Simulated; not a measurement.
# InSe: a test of stability by relaxation, part 4 of 4

This session takes InSe and sets out to break the symmetry and see whether a relaxation comes back.

DFT PBEsol, scalar-relativistic, plane waves, PAW. Earlier steps stand in the parts before.

## 8. Relaxation of the disturbed structure

input.yaml reads:

```yaml
crystal:
  lattice:
    - [4.00823383, 0.0, 0.0]
    - [-2.004116915, 3.4712323211, 0.0]
    - [0.0, 0.0, 16.8669192817]
  atoms:
    - { symbol: In, position: [-0.1549149721, -0.145340658, 0.5627351197] }
    - { symbol: In, position: [0.1060177794, 0.160656016, 0.4822457645] }
    - { symbol: In, position: [0.2211314022, 0.5365335394, 0.9092558506] }
    - { symbol: In, position: [0.3169001695, 0.6855588001, 0.0940056307] }
    - { symbol: Se, position: [0.6603907043, 0.1940588208, 0.837889563] }
    - { symbol: Se, position: [0.8606032172, 0.6082058818, 0.1543974394] }
    - { symbol: Se, position: [0.2841986677, 0.5982091136, 0.6184910546] }
    - { symbol: Se, position: [0.3723396985, 0.6954518196, 0.3409795776] }
basis:
  ecutwfc: 420
kpoints:
  mp_grid: { grid: [6, 6, 2] }
hamiltonian:
  xc: pbesol
scf:
  occupations: { method: gaussian, width: 0.03 }
output:
  forces: true
  stress: true
  eigenvalues: true
relax:
  adjacent_minimum: "off"
  f_tol: 0.01
  max_steps: 80
```

Launch:

```console
$ dft run input.yaml --threads 2 --pin off --max-ram 5120MiB --backend cpu --events-out ev --progress --plain --runs-dir out
```

Log:

```text
Warning: output.stress: scf.convergence.dr2_threshold = 1e-7 eV (the SCF's general default) is looser than the 8e-10 eV advised for a printed stress (1e-10 eV for each atom of the cell: 8). What an SCF threshold leaves in a stress goes as its square root, and in the free energy as the threshold itself, and one threshold admits the most on a small cell: of the crystals measured, under no hybrid functional and no lock of the moments, on runs that ended without the residual-converged pass, on stresses that held no estimate of that error, the worst erred by over 100 MPa in a component at 1e-7 eV an atom and by under 5 at 1e-10. Every solve of this run answers to scf.convergence.dr2_threshold, and the tensor of one is reported: a single SCF on the reported geometry and on this run's grids (its basis.xc_grid and basis.ecutrho_ratio typed), with scf.convergence.dr2_threshold at 8e-10 eV or tighter, prints it and tightens no other solve. Else set scf.convergence.dr2_threshold to 8e-10 eV or tighter. The threshold is an SCF's pass mark: one that does not reach it within its budget of iterations ends unconverged, or closes short of it on a stop that the run arms, and scf.convergence.dr2_threshold's page says what that costs each kind of run
Warning: RAYON_NUM_THREADS=2 ignored (pool sized by the plan → 2); use --threads N
Engine: dft, x86_64-unknown-linux-gnu
Pseudopotentials: kind: paw
Pseudopotential: In, paw, valence charge 13, recommended cutoff 420 eV (normal), In.paw
Pseudopotential: Se, paw, valence charge 16, recommended cutoff 420 eV (normal), Se.paw
Functional definition: PBEsol
  exchange = pbesol_x
  correlation = pbesol_c
Crystal: 8 atoms, lattice volume = 234.678 Å³
Basis set: ecut = 420 eV, 4629 PW (Γ), exchange–correlation on 54×54×240 points (8 copies of the dense FFT grid, shifted against one another)
Bands: 70, of which v1, the nominal top of the filled ones, is band 58 counted from 1 (57 counted from 0)
Symmetry: 1 space group operations
Space group: P1 (ITA 1), of the structure as read, at distance tolerance 6.2e-5 Å
k-points: 40 of 72 (time reversal used)
Non-local potential: In, projectors of the file, l = 0: 2, l = 1: 2, l = 2: 2, l = 3: 2
Non-local potential: Se, projectors of the file, l = 0: 2, l = 1: 2, l = 2: 3, l = 3: 1
PAW form: soft (Blöchl's): semilocal exchange-correlation on the pseudo side does not see the compensation charge
PAW frozen core: In, regenerated for the run's functional, and the local potential with it (the file was generated under x = pbe(κ = 0.804, μ = 0.2195149727645171), c = pbe(β = 0.06672455060314922))
PAW frozen core: Se, regenerated for the run's functional, and the local potential with it (the file was generated under x = pbe(κ = 0.804, μ = 0.2195149727645171), c = pbe(β = 0.06672455060314922))
PAW one-centre angular grid: In, 590 points (default); XC on 64 Gauss nodes
PAW one-centre angular grid: Se, 590 points (default); XC on 64 Gauss nodes
Initial density: superposition of atomic densities (neutral atoms: chi_scale 0, normalization atom), corrected by the library's trained network
Initial wavefunctions: pseudopotential atomic-orbital guess
Functional: x = pbesol(κ = 0.804, μ = 0.12345679012345678), c = pbesol(β = 0.046)
SCF iter   1: F=—  HF=-43782.686487 eV  |F-HF|=—  |Δ(HF+E_count)|=         —  Δρ=8.56e-3  dr2=1.34e0  ethr=1.77e-3  ⟨swp⟩=6.5  Hψ=12074  notcnv=0  defer=44
preconditioner: auto → LDOS  [metal: Δε(μ)=0.013 eV  Ē_g=14.577 eV  σ=0.030 eV  W_gap=0.24  n_scr=66 (ndim 8)  ℏωp=21.1 eV  f_vac=0.123  D(μ)=6.97/eV (n_scr^D=54)  β→1.0]
SCF iter   2: F=—  HF=-43782.673807 eV  |F-HF|=—  |Δ(HF+E_count)|=   1.27e-2  Δρ=7.39e-3  dr2=3.97e-1  ethr=1.16e-3  ⟨swp⟩=3.0  Hψ=4788  notcnv=0  defer=232
SCF iter   3: F=—  HF=-43782.586286 eV  |F-HF|=—  |Δ(HF+E_count)|=   8.75e-2  Δρ=2.25e-3  dr2=4.01e-2  ethr=3.43e-4  ⟨swp⟩=3.0  Hψ=4404  notcnv=0  defer=232
SCF iter   4: F=—  HF=-43782.584384 eV  |F-HF|=—  |Δ(HF+E_count)|=   1.90e-3  Δρ=1.54e-3  dr2=6.14e-2  ethr=3.45e-5  ⟨swp⟩=2.5  Hψ=4443  notcnv=0  defer=231
SCF iter   5: F=—  HF=-43782.579749 eV  |F-HF|=—  |Δ(HF+E_count)|=   4.64e-3  Δρ=6.14e-4  dr2=5.33e-3  ethr=3.45e-5  ⟨swp⟩=1.8  Hψ=3190  notcnv=0  defer=231
SCF iter   6: F=—  HF=-43782.579237 eV  |F-HF|=—  |Δ(HF+E_count)|=   5.11e-4  Δρ=2.92e-4  dr2=1.11e-3  ethr=4.59e-6  ⟨swp⟩=2.0  Hψ=2886  notcnv=0  defer=231
SCF iter   7: F=—  HF=-43782.579230 eV  |F-HF|=—  |Δ(HF+E_count)|=   7.19e-6  Δρ=1.18e-4  dr2=8.26e-5  ethr=9.55e-7  ⟨swp⟩=1.1  Hψ=2633  notcnv=0  defer=231
SCF iter   8: F=—  HF=-43782.579234 eV  |F-HF|=—  |Δ(HF+E_count)|=   3.88e-6  Δρ=4.55e-5  dr2=8.79e-6  ethr=7.12e-8  ⟨swp⟩=2.0  Hψ=3030  notcnv=0  defer=231
SCF iter   9: F=-43782.579234 eV  HF=-43782.579235 eV  |F-HF|=7.15e-7  |Δ(HF+E_count)|=   4.09e-7  Δρ=1.92e-5  dr2=1.64e-6  ethr=2.16e-9  ⟨swp⟩=11.3  Hψ=13229  notcnv=0
SCF 1 converged in 9 iterations: F = -43782.579234 eV  dr2 = 1.64e-6
relax step   1: F+E_penalty+E_count = -43782.57923382 eV  Δ(F+E_penalty+E_count) = +0.000e0 eV  max|allowed force component| = 3.645e1 eV/Å  Δτ_max = 0.0000 Å  (9 SCF iters, dr2 threshold 2.50e-6 eV, accepted)
Initial density: handed on by an earlier stage of this run
Initial wavefunctions: those handed on with the density
iter 1 solved again at ethr=3.87e-4 eV; its pass at ethr=3.10e-3 eV (dr2=4.49e-1 eV) is discarded
SCF iter   1: F=—  HF=-43792.934272 eV  |F-HF|=—  |Δ(HF+E_count)|=         —  Δρ=1.36e-2  dr2=4.51e-1  ethr=3.87e-4  ⟨swp⟩=1.1  Hψ=11152  notcnv=0  defer=173
preconditioner: auto → LDOS  [metal: Δε(μ)=0.024 eV  Ē_g=14.280 eV  σ=0.030 eV  W_gap=0.43  n_scr=66 (ndim 8)  ℏωp=21.1 eV  f_vac=0.111  D(μ)=4.12/eV (n_scr^D=8)  β→1.0]
SCF iter   2: F=—  HF=-43792.977912 eV  |F-HF|=—  |Δ(HF+E_count)|=   4.36e-2  Δρ=1.17e-2  dr2=5.34e-1  ethr=3.87e-4  ⟨swp⟩=3.5  Hψ=4654  notcnv=0  defer=173
SCF iter   3: F=—  HF=-43792.799154 eV  |F-HF|=—  |Δ(HF+E_count)|=   1.79e-1  Δρ=1.28e-3  dr2=1.46e-2  ethr=3.87e-4  ⟨swp⟩=3.0  Hψ=5283  notcnv=0  defer=213
SCF iter   4: F=—  HF=-43792.798853 eV  |F-HF|=—  |Δ(HF+E_count)|=   3.01e-4  Δρ=7.79e-4  dr2=5.07e-3  ethr=1.25e-5  ⟨swp⟩=2.0  Hψ=4366  notcnv=0  defer=213
SCF iter   5: F=—  HF=-43792.797954 eV  |F-HF|=—  |Δ(HF+E_count)|=   9.00e-4  Δρ=2.36e-4  dr2=5.32e-4  ethr=4.37e-6  ⟨swp⟩=2.0  Hψ=4350  notcnv=0  defer=213
SCF iter   6: F=—  HF=-43792.797920 eV  |F-HF|=—  |Δ(HF+E_count)|=   3.40e-5  Δρ=1.32e-4  dr2=1.02e-4  ethr=4.59e-7  ⟨swp⟩=2.0  Hψ=3118  notcnv=0  defer=213
SCF iter   7: F=-43792.797894 eV  HF=-43792.797912 eV  |F-HF|=1.81e-5  |Δ(HF+E_count)|=   7.71e-6  Δρ=4.91e-5  dr2=2.23e-5  ethr=8.62e-8  ⟨swp⟩=9.6  Hψ=11224  notcnv=0
SCF 2 converged in 7 iterations: F = -43792.797894 eV  dr2 = 2.23e-5
relax step   2: F+E_penalty+E_count = -43792.79789378 eV  Δ(F+E_penalty+E_count) = -1.022e1 eV  max|allowed force component| = 1.287e1 eV/Å  Δτ_max = 0.1949 Å  (7 SCF iters, dr2 threshold 1.00e-4 eV, accepted)
iter 1 solved again at ethr=1.72e-3 eV; its pass at ethr=3.10e-3 eV (dr2=2.00e0 eV) is discarded
SCF iter   1: F=—  HF=-43797.467901 eV  |F-HF|=—  |Δ(HF+E_count)|=         —  Δρ=1.25e-2  dr2=2.00e0  ethr=1.72e-3  ⟨swp⟩=1.0  Hψ=10845  notcnv=0  defer=83
preconditioner: auto → LDOS  [metal: Δε(μ)=0.028 eV  Ē_g=14.069 eV  σ=0.030 eV  W_gap=0.48  n_scr=66 (ndim 8)  ℏωp=21.1 eV  f_vac=0.099  D(μ)=1.16/eV (n_scr^D=4)  β→1.0]
SCF iter   2: F=—  HF=-43797.651151 eV  |F-HF|=—  |Δ(HF+E_count)|=   1.83e-1  Δρ=1.34e-2  dr2=5.00e0  ethr=1.72e-3  ⟨swp⟩=3.7  Hψ=5186  notcnv=0  defer=106  recentre
SCF iter   3: F=—  HF=-43797.316736 eV  |F-HF|=—  |Δ(HF+E_count)|=   3.34e-1  Δρ=4.95e-3  dr2=5.00e-1  ethr=1.72e-3  ⟨swp⟩=3.0  Hψ=4679  notcnv=0  defer=198
SCF iter   4: F=—  HF=-43797.281802 eV  |F-HF|=—  |Δ(HF+E_count)|=   3.49e-2  Δρ=9.42e-4  dr2=4.99e-3  ethr=4.31e-4  ⟨swp⟩=2.0  Hψ=3210  notcnv=0  defer=204
SCF iter   5: F=—  HF=-43797.281365 eV  |F-HF|=—  |Δ(HF+E_count)|=   4.37e-4  Δρ=3.60e-4  dr2=1.14e-3  ethr=4.30e-6  ⟨swp⟩=2.0  Hψ=4994  notcnv=0  defer=201
SCF iter   6: F=—  HF=-43797.281238 eV  |F-HF|=—  |Δ(HF+E_count)|=   1.27e-4  Δρ=1.81e-4  dr2=2.32e-4  ethr=9.87e-7  ⟨swp⟩=2.1  Hψ=3400  notcnv=0  defer=201
SCF iter   7: F=-43797.281223 eV  HF=-43797.281226 eV  |F-HF|=3.26e-6  |Δ(HF+E_count)|=   1.19e-5  Δρ=7.07e-5  dr2=1.86e-5  ethr=8.62e-8  ⟨swp⟩=9.7  Hψ=11595  notcnv=0
SCF 3 converged in 7 iterations: F = -43797.281223 eV  dr2 = 1.86e-5
relax step   3: F+E_penalty+E_count = -43797.28122257 eV  Δ(F+E_penalty+E_count) = -4.483e0 eV  max|allowed force component| = 7.585e0 eV/Å  Δτ_max = 0.1946 Å  (7 SCF iters, dr2 threshold 1.00e-4 eV, accepted)
[... from here on, the SCF cycles and remarks between the steps are left out ...]
relax step   4: F+E_penalty+E_count = -43799.37742959 eV  Δ(F+E_penalty+E_count) = -2.096e0 eV  max|allowed force component| = 3.926e0 eV/Å  Δτ_max = 0.1943 Å  (7 SCF iters, dr2 threshold 1.00e-4 eV, accepted)
relax step   5: F+E_penalty+E_count = -43800.54090589 eV  Δ(F+E_penalty+E_count) = -1.163e0 eV  max|allowed force component| = 1.792e0 eV/Å  Δτ_max = 0.1947 Å  (6 SCF iters, dr2 threshold 1.00e-4 eV, accepted)
relax step   6: F+E_penalty+E_count = -43801.27928590 eV  Δ(F+E_penalty+E_count) = -7.384e-1 eV  max|allowed force component| = 9.371e-1 eV/Å  Δτ_max = 0.1949 Å  (6 SCF iters, dr2 threshold 1.00e-4 eV, accepted)
relax step   7: F+E_penalty+E_count = -43801.75387725 eV  Δ(F+E_penalty+E_count) = -4.746e-1 eV  max|allowed force component| = 8.547e-1 eV/Å  Δτ_max = 0.1939 Å  (6 SCF iters, dr2 threshold 1.00e-4 eV, accepted)
relax step   8: F+E_penalty+E_count = -43802.03071541 eV  Δ(F+E_penalty+E_count) = -2.768e-1 eV  max|allowed force component| = 6.134e-1 eV/Å  Δτ_max = 0.1952 Å  (6 SCF iters, dr2 threshold 1.00e-4 eV, accepted)
relax step   9: F+E_penalty+E_count = -43802.22968198 eV  Δ(F+E_penalty+E_count) = -1.990e-1 eV  max|allowed force component| = 3.142e-1 eV/Å  Δτ_max = 0.2000 Å  (6 SCF iters, dr2 threshold 1.00e-4 eV, accepted)
relax step  10: F+E_penalty+E_count = -43802.30581487 eV  Δ(F+E_penalty+E_count) = -7.613e-2 eV  max|allowed force component| = 1.491e-2 eV/Å  Δτ_max = 0.1943 Å  (6 SCF iters, dr2 threshold 2.59e-5 eV, accepted)
relax step  11: F+E_penalty+E_count = -43802.30582617 eV  Δ(F+E_penalty+E_count) = -1.131e-5 eV  max|allowed force component| = 1.549e-2 eV/Å  Δτ_max = 0.0000 Å  (5 SCF iters, accepted)
relax step  12: F+E_penalty+E_count = -43802.30665061 eV  Δ(F+E_penalty+E_count) = -8.244e-4 eV  max|allowed force component| = 7.262e-3 eV/Å  Δτ_max = 0.0411 Å  (7 SCF iters, accepted)
SCF iter   1: F=—  HF=-43802.307420 eV  |F-HF|=—  |Δ(HF+E_count)|=         —  Δρ=1.11e-3  dr2=1.83e-3  ethr=1.33e-5  ⟨swp⟩=3.0  Hψ=5672  notcnv=0  defer=312
preconditioner: auto → Resta (q_TF=auto, 2.426 Å⁻¹)  ε∞=3.3  [insulator: Δε(μ)=0.370 eV  Ē_g=13.892 eV  σ=0.030 eV  W_gap=1.00  n_scr=66 (ndim 8)  ℏωp=21.1 eV  f_vac=0.078  D(μ)=0.00/eV (n_scr^D=0)  ε∞_Penn≈3.3]
SCF iter   2: F=—  HF=-43802.306866 eV  |F-HF|=—  |Δ(HF+E_count)|=   5.55e-4  Δρ=4.75e-4  dr2=3.12e-4  ethr=1.58e-6  ⟨swp⟩=2.6  Hψ=5311  notcnv=0  defer=312
SCF iter   3: F=—  HF=-43802.306816 eV  |F-HF|=—  |Δ(HF+E_count)|=   4.97e-5  Δρ=1.39e-4  dr2=2.03e-4  ethr=2.69e-7  ⟨swp⟩=2.0  Hψ=4728  notcnv=0  defer=312
SCF iter   4: F=—  HF=-43802.306800 eV  |F-HF|=—  |Δ(HF+E_count)|=   1.57e-5  Δρ=6.17e-5  dr2=1.33e-5  ethr=1.75e-7  ⟨swp⟩=1.9  Hψ=2775  notcnv=0  defer=312
SCF iter   5: F=—  HF=-43802.306845 eV  |F-HF|=—  |Δ(HF+E_count)|=   4.46e-5  Δρ=1.35e-5  dr2=4.34e-7  ethr=1.15e-8  ⟨swp⟩=2.0  Hψ=2945  notcnv=0  defer=312
SCF iter   6: F=-43802.306845 eV  HF=-43802.306845 eV  |F-HF|=6.58e-9  |Δ(HF+E_count)|=   5.91e-8  Δρ=2.56e-6  dr2=1.79e-8  ethr=8.62e-11  ⟨swp⟩=10.3  Hψ=12099  notcnv=0
SCF 13 converged in 6 iterations: F = -43802.306845 eV  dr2 = 1.79e-8
relax step  13: F+E_penalty+E_count = -43802.30684485 eV  Δ(F+E_penalty+E_count) = -1.942e-4 eV  max|allowed force component| = 4.092e-3 eV/Å  Δτ_max = 0.0155 Å  (6 SCF iters, accepted)
SCF converged after 6 iterations
Free energy (F): -43802.306845 eV
Harris-Foulkes:  -43802.306845 eV  (|F-HF|=6.58e-9)
Internal energy: -43802.306845 eV  (E = F + TS)
E sigma→0 (E₀):  -43802.306845 eV
Fermi energy:    7.267844 eV
--- Per-component energies (eV) ---
  E_band       = -1846.498503
  E_kinetic    = 1446.314220
  E_local      = -15855.559074  (includes V_loc(G=0)·N_el)
  E_nonlocal   = -896.893307
  E_hartree    = 7295.356608
  E_xc         = -1265.817256
  E_vxc        = -790.013612  (∫ρ·V_xc dr)
  E_paw        = -23808.216202  (= ΣΔE_a)
  E_vpaw       = -341.057855  (= ΣTr[D̂ρ^β])
  E_aug_tail   = -0.002312  (compensation charges beyond the density's cutoff)
  E_ewald      = -10722.466934
  E_core_change = 4.977412  (= ΣΔE_core)
  E_smearing   = -0.000000  (= −TS)
  E_closure    = 0.000000  (closes the sum)
  Σ components = -43802.306845   (vs F -43802.306845, Δ=0.00e0)
--- Forces (eV/Å), atoms counted from 1 ---
  atom   1  In     0.00195551     0.00065812    -0.00250145
  atom   2  In     0.00072775     0.00030133    -0.00204824
  atom   3  In    -0.00118051    -0.00138375    -0.00067330
  atom   4  In    -0.00016310     0.00075853     0.00058594
  atom   5  Se     0.00081200     0.00146990     0.00036300
  atom   6  Se    -0.00063810    -0.00116517    -0.00184561
  atom   7  Se    -0.00149043    -0.00061663     0.00202315
  atom   8  Se    -0.00002233    -0.00002283     0.00409106
  max |Σ_I F_I| component: 5.45e-6 eV/Å
--- Stress (GPa, compression-positive) ---
        0.041991       0.002945      -0.002782
        0.002945       0.040450      -0.003178
       -0.002782      -0.003177      -0.009304
  P = ⅓ Tr σ = 0.0244 GPa (0.244 kbar)
--- Band table (eV; the first three rows and the last of 40) ---
  k-point 0: bands = ["-40.4099", "-40.4099", "-40.4098", "-40.4098", "-40.4085", "-40.4085", "-40.4070", "-40.4070", "-40.3834", "-40.3833", "-40.3833", "-40.3832", "-40.3815", "-40.3814", "-40.3802", "-40.3801", "-40.3733", "-40.3732", "-40.3713", "-40.3700", "-7.6684", "-7.6629", "-7.4692", "-7.4692", "-7.4636", "-7.4635", "-7.3790", "-7.3790", "-7.3735", "-7.3734", "-7.3697", "-7.3697", "-7.3640", "-7.3640", "-7.1860", "-7.1860", "-7.1829", "-7.1805", "-7.1805", "-7.1722", "-6.4392", "-6.2848", "-6.1967", "-6.0353", "0.7170", "1.0470", "2.7821", "3.6578", "5.5547", "5.7422", "5.7445", "5.8165", "5.8189", "5.8986", "5.9003", "5.9797", "5.9815", "7.0826", "7.4530", "8.7297", "9.1009", "9.1714", "11.3227", "11.3234", "11.4021", "11.4035", "12.3268", "12.5623", "12.5634", "12.6842"]
  k-point 1: bands = ["-40.4099", "-40.4099", "-40.4099", "-40.4098", "-40.4085", "-40.4085", "-40.4070", "-40.4070", "-40.3834", "-40.3833", "-40.3833", "-40.3832", "-40.3815", "-40.3814", "-40.3802", "-40.3801", "-40.3733", "-40.3732", "-40.3713", "-40.3700", "-7.6684", "-7.6629", "-7.4692", "-7.4691", "-7.4635", "-7.4635", "-7.3790", "-7.3790", "-7.3735", "-7.3734", "-7.3697", "-7.3697", "-7.3640", "-7.3640", "-7.1860", "-7.1860", "-7.1805", "-7.1805", "-7.1800", "-7.1754", "-6.3853", "-6.3838", "-6.0948", "-6.0920", "0.8611", "0.8645", "3.1861", "3.1925", "5.7689", "5.7708", "5.7723", "5.7747", "5.9459", "5.9476", "5.9503", "5.9518", "6.1604", "6.1918", "8.2257", "8.2837", "9.1508", "9.1680", "11.3581", "11.3586", "11.3640", "11.3651", "12.5417", "12.5883", "12.6209", "12.6212"]
  k-point 2: bands = ["-40.4099", "-40.4098", "-40.4098", "-40.4098", "-40.4085", "-40.4084", "-40.4070", "-40.4069", "-40.3834", "-40.3834", "-40.3833", "-40.3832", "-40.3815", "-40.3814", "-40.3802", "-40.3801", "-40.3733", "-40.3731", "-40.3712", "-40.3700", "-7.6735", "-7.6678", "-7.5591", "-7.5485", "-7.4956", "-7.4821", "-7.4661", "-7.4604", "-7.3774", "-7.3718", "-7.3598", "-7.3548", "-7.3543", "-7.3491", "-7.2307", "-7.2243", "-7.1882", "-7.1828", "-7.0978", "-7.0927", "-6.1439", "-6.0111", "-5.9260", "-5.7839", "0.8980", "1.1185", "2.8664", "3.1729", "4.3706", "4.4891", "4.7032", "5.3193", "5.3981", "5.5057", "5.6083", "5.7285", "5.9816", "6.8526", "8.7027", "9.2045", "9.7293", "9.8706", "10.7329", "10.7818", "11.5330", "11.5334", "11.6409", "11.8273", "12.8375", "13.0806"]
  k-point 39: bands = ["-40.4099", "-40.4098", "-40.4096", "-40.4096", "-40.4085", "-40.4082", "-40.4070", "-40.4067", "-40.3834", "-40.3834", "-40.3833", "-40.3832", "-40.3815", "-40.3815", "-40.3802", "-40.3802", "-40.3732", "-40.3730", "-40.3711", "-40.3699", "-7.8008", "-7.7957", "-7.6936", "-7.6888", "-7.6041", "-7.5986", "-7.4676", "-7.4619", "-7.3996", "-7.3940", "-7.3034", "-7.2982", "-7.2979", "-7.2925", "-7.2556", "-7.2501", "-7.1930", "-7.1875", "-7.0173", "-7.0122", "-5.1481", "-5.1469", "-5.0263", "-5.0248", "0.6558", "0.6650", "1.3951", "1.4118", "3.6625", "3.7435", "4.5220", "4.6718", "4.6744", "4.6998", "4.9961", "4.9999", "5.3832", "5.5216", "8.2381", "8.3414", "8.7943", "9.1035", "10.3078", "10.5805", "10.8895", "10.9377", "11.5698", "11.5741", "13.6632", "13.7935"]
--- Relaxed structure (13 steps of the walk, 13 accepted, 0 SCFs on fresh bases) ---
  F+E_penalty+E_count = -43802.30684485 eV   max|allowed force component| = 4.092e-3 eV/Å
  atoms:
    - { symbol: In, position: [-0.0011748614990222067, -0.00030194691739965937, 0.5822069438629822] }
    - { symbol: In, position: [-0.0012039466942185585, -0.0003452431321850774, 0.41758322491901034] }
    - { symbol: In, position: [0.3344548964638812, 0.6669598332491649, 0.9178148604103261] }
    - { symbol: In, position: [0.334537817389201, 0.6670071866710852, 0.08241676963179514] }
    - { symbol: Se, position: [0.6676902538429024, 0.3335423919178529, 0.8420787301241869] }
    - { symbol: Se, position: [0.667901094042315, 0.33372688649432747, 0.15815541830027358] }
    - { symbol: Se, position: [0.33228328500608295, 0.6664052239767767, 0.6579096985089037] }
    - { symbol: Se, position: [0.33217812814885805, 0.6663390010403782, 0.3418343543425222] }
```

Wall time 3.2 min (2 threads of Intel Xeon 6975P-C (Granite Rapids), shared host); peak memory 0.89 GiB.

The steps of the relaxation:

```csv
step,E - E(step 1) (eV/cell),largest force component (eV/Å)
1,0.0000,36.4451
2,-10.2187,12.8682
3,-14.7020,7.5851
4,-16.7982,3.9262
5,-17.9617,1.7923
6,-18.7001,0.9371
7,-19.1746,0.8547
8,-19.4515,0.6134
9,-19.6504,0.3142
10,-19.7266,0.0149
11,-19.7266,0.0155
12,-19.7274,0.0073
13,-19.7276,0.0041
```

Step 1 is the start.

## 9. Summary of results

The summary covers parts 1 to 4. Changes of volume or cell count from the first structure of part 1.

| quantity | value |
| --- | --- |
| cost of the disturbance (test of stability by relaxation, step 3) | 90.3 meV/atom |
| end of the relaxation, from the reference (test of stability by relaxation, step 3) | +0.0 meV/atom |
| final space group (test of stability by relaxation, step 3) | P-6m2 (tolerance 0.05 Å; reference P-6m2) |
| volume change (test of stability by relaxation, step 3) | +0.05 % |
| cost of the disturbance (test of stability by relaxation, step 6) | 2466.0 meV/atom |
| end of the relaxation, from the reference (test of stability by relaxation, step 6) | +0.0 meV/atom |
| final space group (test of stability by relaxation, step 6) | P-6m2 (tolerance 0.05 Å; reference P-6m2) |

Test of stability by relaxation, step 3: it comes back to the reference (within 1.5 meV/atom), so the structure resists this disturbance. Test of stability by relaxation, step 6: it comes back to the reference (within 1.5 meV/atom), so the structure resists this disturbance. Spin polarisation is off in the runs that give these values; a magnetic solution could lie lower. Where forces pass 15 eV/Å atoms stand far too close, the PAW spheres overlap strongly and those numbers are rough.
